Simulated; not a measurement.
# TiCd: from the listed structure to its properties, part 2 of 3

This session takes TiCd and sets out to relax cell and atoms, compute bands, density of states and charges and compare with the cell as listed.

DFT PBE, scalar-relativistic, plane waves, PAW. The steps go on from the part before.

## Step 5: Reading the log

Nothing was computed: the input was turned down at the start. The line that matters: «inconsistent input (magnetization.spin_polarized): false but per-atom `spin:`, `per_species`, `initial_magnetization`, `magnetic_field`, or `spin_locking` is set»

Starting moments are given, but spin polarisation is off.

The cure: switch spin polarisation on, or remove the moments.

## Step 6: Bands, states and charges

Contents of input.yaml:

```yaml
crystal:
  lattice:
    - [2.90688819, 0.0, 0.0]
    - [0.0, 2.90688819, 0.0]
    - [0.0, 0.0, 9.0893789916]
  atoms:
    - { symbol: Ti, position: [0.0, 0.5, 0.6076420551] }
    - { symbol: Ti, position: [0.5, 0.0, 0.3923579449] }
    - { symbol: Cd, position: [0.0, 0.5, 0.1353736241] }
    - { symbol: Cd, position: [0.5, 0.0, 0.8646263759] }
basis:
  ecutwfc: 420
kpoints:
  mp_grid: { grid: [14, 14, 6] }
  band_path:
    path:
      - [[0.0, 0.0, 0.0], [0.0, 0.5, 0.0], [0.5, 0.5, 0.0], [0.0, 0.0, 0.0], [0.0, 0.0, 0.5], [0.0, 0.5, 0.5], [0.5, 0.5, 0.5], [0.0, 0.0, 0.5]]
      - [[0.0, 0.5, 0.0], [0.0, 0.5, 0.5]]
      - [[0.5, 0.5, 0.0], [0.5, 0.5, 0.5]]
    npoints: 14
hamiltonian:
  xc: pbe
scf:
  occupations: { method: gaussian, width: 0.1 }
  n_extra_bands: 10
output:
  forces: true
  stress: true
  eigenvalues: true
  populations: true
  dos: { projected: true, de: 0.02, nscf_kmesh: { grid: [21, 21, 9] } }
  bader: true
  write_density: true
  write_potential: true
  elf: true
  volumetric_format: npy
```

Launch:

```sh
$ dft run input.yaml --threads 1 --pin off --max-ram 2560MiB --backend cpu --events-out ev --progress --plain --runs-dir out
```

Output:

```text
Warning: RAYON_NUM_THREADS=1 ignored (pool sized by the plan → 1); use --threads N
scf.n_extra_bands = 10 over 32 filled bands (N_el = 64.0): the run solves 42 bands
Engine: dft, x86_64-unknown-linux-gnu
Pseudopotentials: kind: paw
Pseudopotential: Ti, paw, valence charge 12, recommended cutoff 420 eV (normal), Ti.paw
Pseudopotential: Cd, paw, valence charge 20, recommended cutoff 420 eV (normal), Cd.paw
Functional definition: PBE
  parameter kappa = 0.804
  parameter beta = 0.06672455060314922
  exchange = pbe_x(kappa = kappa, mu = beta*pi^2/3)
  correlation = pbe_c(beta = beta)
Crystal: 4 atoms, lattice volume = 76.805 Å³
Basis set: ecut = 420 eV, 1483 PW (Γ), exchange–correlation on 40×40×128 points (8 copies of the dense FFT grid, shifted against one another)
Bands: 42, of which v1, the nominal top of the filled ones, is band 32 counted from 1 (31 counted from 0)
Symmetry: 16 space group operations
Space group: P4/nmm (ITA 129), of the structure as read, at distance tolerance 4.3e-5 Å
k-points: 144 of 1176
Non-local potential: Ti, projectors of the file, l = 0: 3, l = 1: 2, l = 2: 3, l = 3: 1
Non-local potential: Cd, projectors of the file, l = 0: 3, l = 1: 2, l = 2: 2, l = 3: 1
PAW form: soft (Blöchl's): semilocal exchange-correlation on the pseudo side does not see the compensation charge
PAW one-centre angular grid: Ti, 590 points (default); XC on 64 Gauss nodes
PAW one-centre angular grid: Cd, 590 points (default); XC on 64 Gauss nodes
Initial density: superposition of atomic densities (neutral atoms: chi_scale 0, normalization atom), corrected by the library's trained network
Initial wavefunctions: pseudopotential atomic-orbital guess
Functional: x = pbe(κ = 0.804, μ = 0.2195149727645171), c = pbe(β = 0.06672455060314922)
SCF iter   1: F=—  HF=-21508.498557 eV  |F-HF|=—  |Δ(HF+E_count)|=         —  Δρ=4.67e-3  dr2=1.70e-2  ethr=1.77e-3  ⟨swp⟩=5.4  Hψ=19498  notcnv=0
preconditioner: auto → Kerker (q_TF=auto, 2.647 Å⁻¹)  [metal: Δε(μ)=0.008 eV  Ē_g=8.782 eV  σ=0.100 eV  W_gap=0.05  n_scr=26 (ndim 8)  ℏωp=24.0 eV  f_vac=0.000  D(μ)=3.26/eV (n_scr^D=28)]
SCF iter   2: F=—  HF=-21508.498134 eV  |F-HF|=—  |Δ(HF+E_count)|=   4.23e-4  Δρ=2.61e-3  dr2=5.26e-3  ethr=2.65e-5  ⟨swp⟩=1.3  Hψ=7257  notcnv=0  defer=1
SCF iter   3: F=—  HF=-21508.497846 eV  |F-HF|=—  |Δ(HF+E_count)|=   2.88e-4  Δρ=5.63e-4  dr2=3.28e-4  ethr=8.21e-6  ⟨swp⟩=2.0  Hψ=6375  notcnv=0  defer=1
SCF iter   4: F=—  HF=-21508.497823 eV  |F-HF|=—  |Δ(HF+E_count)|=   2.37e-5  Δρ=1.74e-4  dr2=2.14e-5  ethr=5.13e-7  ⟨swp⟩=2.0  Hψ=7976  notcnv=0  defer=1
SCF iter   5: F=—  HF=-21508.497793 eV  |F-HF|=—  |Δ(HF+E_count)|=   2.94e-5  Δρ=4.44e-5  dr2=1.17e-6  ethr=3.35e-8  ⟨swp⟩=2.0  Hψ=7975  notcnv=0  defer=1
SCF iter   6: F=—  HF=-21508.497793 eV  |F-HF|=—  |Δ(HF+E_count)|=   6.21e-8  Δρ=1.09e-5  dr2=1.87e-7  ethr=1.83e-9  ⟨swp⟩=2.5  Hψ=9673  notcnv=0  defer=1
SCF iter   7: F=-21508.497793 eV  HF=-21508.497793 eV  |F-HF|=6.86e-9  |Δ(HF+E_count)|=   1.02e-9  Δρ=2.26e-6  dr2=1.03e-8  ethr=1.56e-10  ⟨swp⟩=9.8  Hψ=30451  notcnv=0
SCF 1 converged in 7 iterations: F = -21508.497793 eV  dr2 = 1.03e-8
NSCF: frozen V_eff on 129 k-points
NSCF: frozen V_eff on 330 k-points
SCF converged after 7 iterations
Free energy (F): -21508.497793 eV
Harris-Foulkes:  -21508.497793 eV  (|F-HF|=6.86e-9)
Internal energy: -21508.481432 eV  (E = F + TS)
E sigma→0 (E₀):  -21508.489613 eV
Entropy (-TS):   -0.016361 eV (-4.090 meV/atom)
Fermi energy:    14.300800 eV
--- Per-component energies (eV) ---
  E_band       = -1094.494374
  E_kinetic    = 1553.032434
  E_local      = -7977.000292  (includes V_loc(G=0)·N_el)
  E_nonlocal   = 79.645187
  E_hartree    = 3677.106448
  E_xc         = -549.869221
  E_vxc        = -689.200041  (∫ρ·V_xc dr)
  E_paw        = -10257.495549  (= ΣΔE_a)
  E_vpaw       = -1415.186312  (= ΣTr[D̂ρ^β])
  E_aug_tail   = 0.000248  (compensation charges beyond the density's cutoff)
  E_ewald      = -8033.900687
  E_smearing   = -0.016361  (= −TS)
  E_closure    = -0.000000  (closes the sum)
  Σ components = -21508.497793   (vs F -21508.497793, Δ=0.00e0)
--- Forces (eV/Å), atoms counted from 1 ---
  atom   1  Ti     0.00000000     0.00000000    -0.00324767
  atom   2  Ti     0.00000000     0.00000000     0.00324767
  atom   3  Cd     0.00000000     0.00000000     0.00394971
  atom   4  Cd     0.00000000     0.00000000    -0.00394971
  max |Σ_I F_I| component: 0.00e0 eV/Å
--- Stress (GPa, compression-positive) ---
       -0.009962       0.000000       0.000000
        0.000000      -0.009962       0.000000
        0.000000       0.000000       0.036114
  P = ⅓ Tr σ = 0.0054 GPa (0.054 kbar)
--- Band table (eV; the first three rows and the last of 144) ---
  k-point 0: bands = ["-88.6340", "-88.6328", "-49.6676", "-49.6676", "-49.6637", "-49.6637", "-49.6588", "-49.6439", "-42.6593", "-42.5547", "-19.0260", "-18.7630", "-18.7630", "-18.6706", "-18.6109", "-18.6109", "4.4236", "4.6237", "4.7263", "5.0955", "5.6240", "5.6240", "5.9776", "5.9776", "6.0191", "6.0253", "6.1001", "8.3920", "9.4210", "12.3346", "12.8227", "13.8896", "14.2982", "15.4680", "15.4680", "16.2701", "16.7086", "17.0091", "17.0091", "17.3709", "18.2701", "24.0340"]
  k-point 1: bands = ["-88.6340", "-88.6328", "-49.6676", "-49.6676", "-49.6637", "-49.6637", "-49.6588", "-49.6439", "-42.6593", "-42.5547", "-19.0260", "-18.7630", "-18.7630", "-18.6706", "-18.6109", "-18.6109", "4.4236", "4.6236", "4.7267", "5.0950", "5.6241", "5.6241", "5.9776", "5.9776", "6.0191", "6.0526", "6.1001", "8.1539", "9.7722", "12.2295", "12.8228", "13.7366", "14.2980", "15.4701", "15.4701", "16.2390", "16.7086", "17.0046", "17.0046", "17.3709", "18.5877", "24.1090"]
  k-point 2: bands = ["-88.6340", "-88.6328", "-49.6676", "-49.6676", "-49.6637", "-49.6637", "-49.6588", "-49.6439", "-42.6593", "-42.5547", "-19.0260", "-18.7630", "-18.7630", "-18.6706", "-18.6109", "-18.6109", "4.4237", "4.6235", "4.7275", "5.0941", "5.6241", "5.6241", "5.9775", "5.9775", "6.0191", "6.1001", "6.1132", "7.8328", "10.4324", "11.8710", "12.8232", "13.4865", "14.2976", "15.4742", "15.4742", "16.1999", "16.7087", "16.9954", "16.9954", "17.3709", "19.2538", "23.5923"]
  k-point 143: bands = ["-88.6274", "-88.6274", "-49.7132", "-49.7132", "-49.7072", "-49.7072", "-49.6434", "-49.6434", "-42.5261", "-42.5261", "-19.1197", "-19.1197", "-18.8727", "-18.8727", "-18.7698", "-18.7698", "4.6376", "4.6376", "4.8623", "4.8623", "5.5276", "5.5276", "5.8822", "5.8822", "6.4937", "6.4937", "12.1660", "12.1660", "13.1030", "13.1030", "14.1433", "14.1433", "16.3061", "16.3061", "16.8540", "16.8540", "17.2783", "17.2783", "17.8387", "17.8387", "18.1024", "18.1024"]
--- Löwdin populations: 4 sites ---
  site symbol       q [e]
     0     Ti     12.0040
     1     Ti     12.0040
     2     Cd     19.3153
     3     Cd     19.3153
  spilling = 0.021273 (of n_electrons = 64.000000)
--- Bader charges: 4 sites ---
  site symbol  charge [e]  shift [e] shared [e]
     0     Ti      0.3984     0.0000     0.3445
     1     Ti      0.3984     0.0000     0.3445
     2     Cd     -0.3442     0.0000    -0.3445
     3     Cd     -0.3442     0.0000    -0.3445
  maxima off the nuclei: 2, with 0.1084 electrons
  on the straight line to a nucleus their density falls by 8.7e-4 of itself; PAW files or a low cutoff
  can make one that falls by little (a run on other files and one at a higher cutoff tell): if they did, read the shared
  charge, to which what the maxima have on the atom's side is counted
  estimated error of the sums over rays = 4.8e-4 e
```

Wall time 81 s (1 thread of an x86-64 CPU, shared host); peak memory 0.88 GiB.

Per atom:

| atom | Löwdin electrons |
| --- | --- |
| Ti1 | 12.00 |
| Ti2 | 12.00 |
| Cd3 | 19.32 |
| Cd4 | 19.32 |

The Löwdin counts miss 1.36 of the 64 electrons, which the atomic orbitals do not span, so they are no charges.

bands.tsv at the labelled points (eV, zero at the Fermi level; the bands nearest the Fermi level):

```tsv
point	band 29	band 30	band 31	band 32	band 33	band 34	band 35	band 36
Γ	-4.88	-1.97	-1.48	-0.41	0.00	1.17	1.17	1.97
X	-2.36	-2.36	-1.02	-1.02	0.24	0.24	1.00	1.00
M	-1.35	-1.35	0.69	0.69	0.95	0.95	2.03	2.03
Γ	-4.88	-1.97	-1.48	-0.41	0.00	1.17	1.17	1.97
Z	-3.33	-2.87	-1.48	-0.91	0.00	1.18	1.18	1.89
R	-2.01	-2.01	-1.50	-1.50	0.27	0.27	1.00	1.00
A	-1.20	-1.20	-0.16	-0.16	2.00	2.00	2.55	2.55
Z	-3.33	-2.87	-1.48	-0.91	0.00	1.18	1.18	1.89
X	-2.36	-2.36	-1.02	-1.02	0.24	0.24	1.00	1.00
R	-2.01	-2.01	-1.50	-1.50	0.27	0.27	1.00	1.00
M	-1.35	-1.35	0.69	0.69	0.95	0.95	2.03	2.03
A	-1.20	-1.20	-0.16	-0.16	2.00	2.00	2.55	2.55
```

States per cell in windows of 1 eV, from dos.tsv and pdos.tsv (zero at the Fermi level):

```csv
from,to,total,Ti 4s,Ti 3d,Cd 5s
-8,-7,0.53,0.04,0.00,0.24
-7,-6,0.39,0.08,0.01,0.27
-6,-5,0.63,0.18,0.02,0.37
-5,-4,0.76,0.24,0.05,0.39
-4,-3,1.05,0.36,0.15,0.40
-3,-2,2.05,0.49,0.88,0.46
-2,-1,3.47,0.31,2.53,0.21
-1,0,3.25,0.10,2.30,0.10
0,1,4.24,0.10,3.52,0.16
1,2,5.16,0.14,4.35,0.16
2,3,4.21,0.14,3.35,0.26
```

The solved bands begin to run out at 3.4 eV, so nothing above is shown.

Below -8 eV lie 52 or so more states.

Density in a lattice plane of the grid's cell (edges 2.91 and 9.09 Å, at 0.000 of the third edge), which holds Ti and Cd.

Values in e/Å³, 12 rows by 6 columns:
```
 0.17  0.46  3.93 10.19  3.93  0.46
 0.21  0.65  6.89 17.88  6.89  0.65
 0.14  0.19  0.36  0.56  0.36  0.19
 0.14  0.14  0.14  0.14  0.14  0.14
 0.21  0.19  0.17  0.16  0.17  0.19
 0.24  0.24  0.29  0.38  0.29  0.24
 0.21  0.45  4.71  9.26  4.71  0.45
 0.14  0.24  1.88  4.59  1.88  0.24
 0.14  0.14  0.13  0.13  0.13  0.14
 0.21  0.17  0.11  0.09  0.11  0.17
 0.17  0.15  0.10  0.09  0.10  0.15
 0.12  0.13  0.18  0.22  0.18  0.13
```
Columns run along the first of these edges and rows up along the second, over one cell in 6 and 12 even steps from the bottom left corner. Atoms in the plane (fractional): Ti at (0.50, 0.39), Cd at (0.50, 0.86).

ELF in the same plane.

Ten even steps from ' ' (0.05) to '@' (0.88):
```
::....--==--....
::..--**%%**--..
::..==##@@##==..
::::::==++==::::
==--::::::::::--
::--====--====--
..::--++**++--::
::--==**##**==--
##**++======++**
%%##::  ..  ::##
##--::******::--
::..++==  ==++..
..  ==**++**==  
::..  ::--::  ..
==--::      ::--
::::::::..::::::
::::::::..::::::
::::::::..::::::
::::::::..::::::
--::..........::
```
Columns run along the first of these edges and rows up along the second, over one cell in 8 and 20 even steps from the bottom left corner. Atoms in the plane (fractional): Ti at (0.50, 0.39), Cd at (0.50, 0.86).

Both are smooth fields of the valence electrons: close to the nuclei they are not physical.

The highest ELF values outside the cores: 0.79 between the atoms, 1.8 Å from Ti.

## Step 7: Variant: occupations.width 0.3

Contents of input.yaml:

```yaml
crystal:
  lattice:
    - [2.90688819, 0.0, 0.0]
    - [0.0, 2.90688819, 0.0]
    - [0.0, 0.0, 9.0893789916]
  atoms:
    - { symbol: Ti, position: [0.0, 0.5, 0.6076420551] }
    - { symbol: Ti, position: [0.5, 0.0, 0.3923579449] }
    - { symbol: Cd, position: [0.0, 0.5, 0.1353736241] }
    - { symbol: Cd, position: [0.5, 0.0, 0.8646263759] }
basis:
  ecutwfc: 420
kpoints:
  mp_grid: { grid: [14, 14, 6] }
hamiltonian:
  xc: pbe
scf:
  occupations: { method: gaussian, width: 0.3 }
output:
  forces: true
  eigenvalues: true
  stress: true
```

Launch:

```sh
$ dft run input.yaml --threads 1 --pin off --max-ram 2560MiB --backend cpu --events-out ev --progress --plain --runs-dir out
```

Output, shortened:

```text
Warning: RAYON_NUM_THREADS=1 ignored (pool sized by the plan → 1); use --threads N
[...]
[... 4 set-up lines as earlier in the session ...]
[...]
Crystal: 4 atoms, lattice volume = 76.805 Å³
[...]
--- Forces (eV/Å), atoms counted from 1 ---
  atom   1  Ti     0.00000000     0.00000000     0.06741230
  atom   2  Ti     0.00000000     0.00000000    -0.06741230
  atom   3  Cd     0.00000000     0.00000000     0.01546857
  atom   4  Cd     0.00000000     0.00000000    -0.01546857
[...]
--- Stress (GPa, compression-positive) ---
        0.264609       0.000000       0.000000
        0.000000       0.264609       0.000000
        0.000000       0.000000      -0.007851
  P = ⅓ Tr σ = 0.1738 GPa (1.738 kbar)
--- Band table (eV; the first three rows and the last of 144) ---
[...]
```

It took 14 s on 1 thread of an x86-64 CPU, shared host; peak memory 0.61 GiB.

| run | ending | energy change | pressure (GPa) | gap (eV) | force (eV/Å) | cycles | time |
| --- | --- | --- | --- | --- | --- | --- | --- |
| step 6 | converged | 0 | 0.0 | 0.00 | 0.00 | 7 | 81 s |
| variant | converged | -0.8 meV/atom (σ→0) | 0.2 | 0.00 | 0.07 | 7 | 14 s |

Changing the smearing moves the energy by -0.8 meV/atom (σ→0 values), and the largest force goes from 0.00 to 0.07 eV/Å.

[end of part 2 of 3]

Hardware used for the timed runs behind this: one thread of Arm Neoverse V2 (where recorded). Some machines were shared, and the program was a development build.
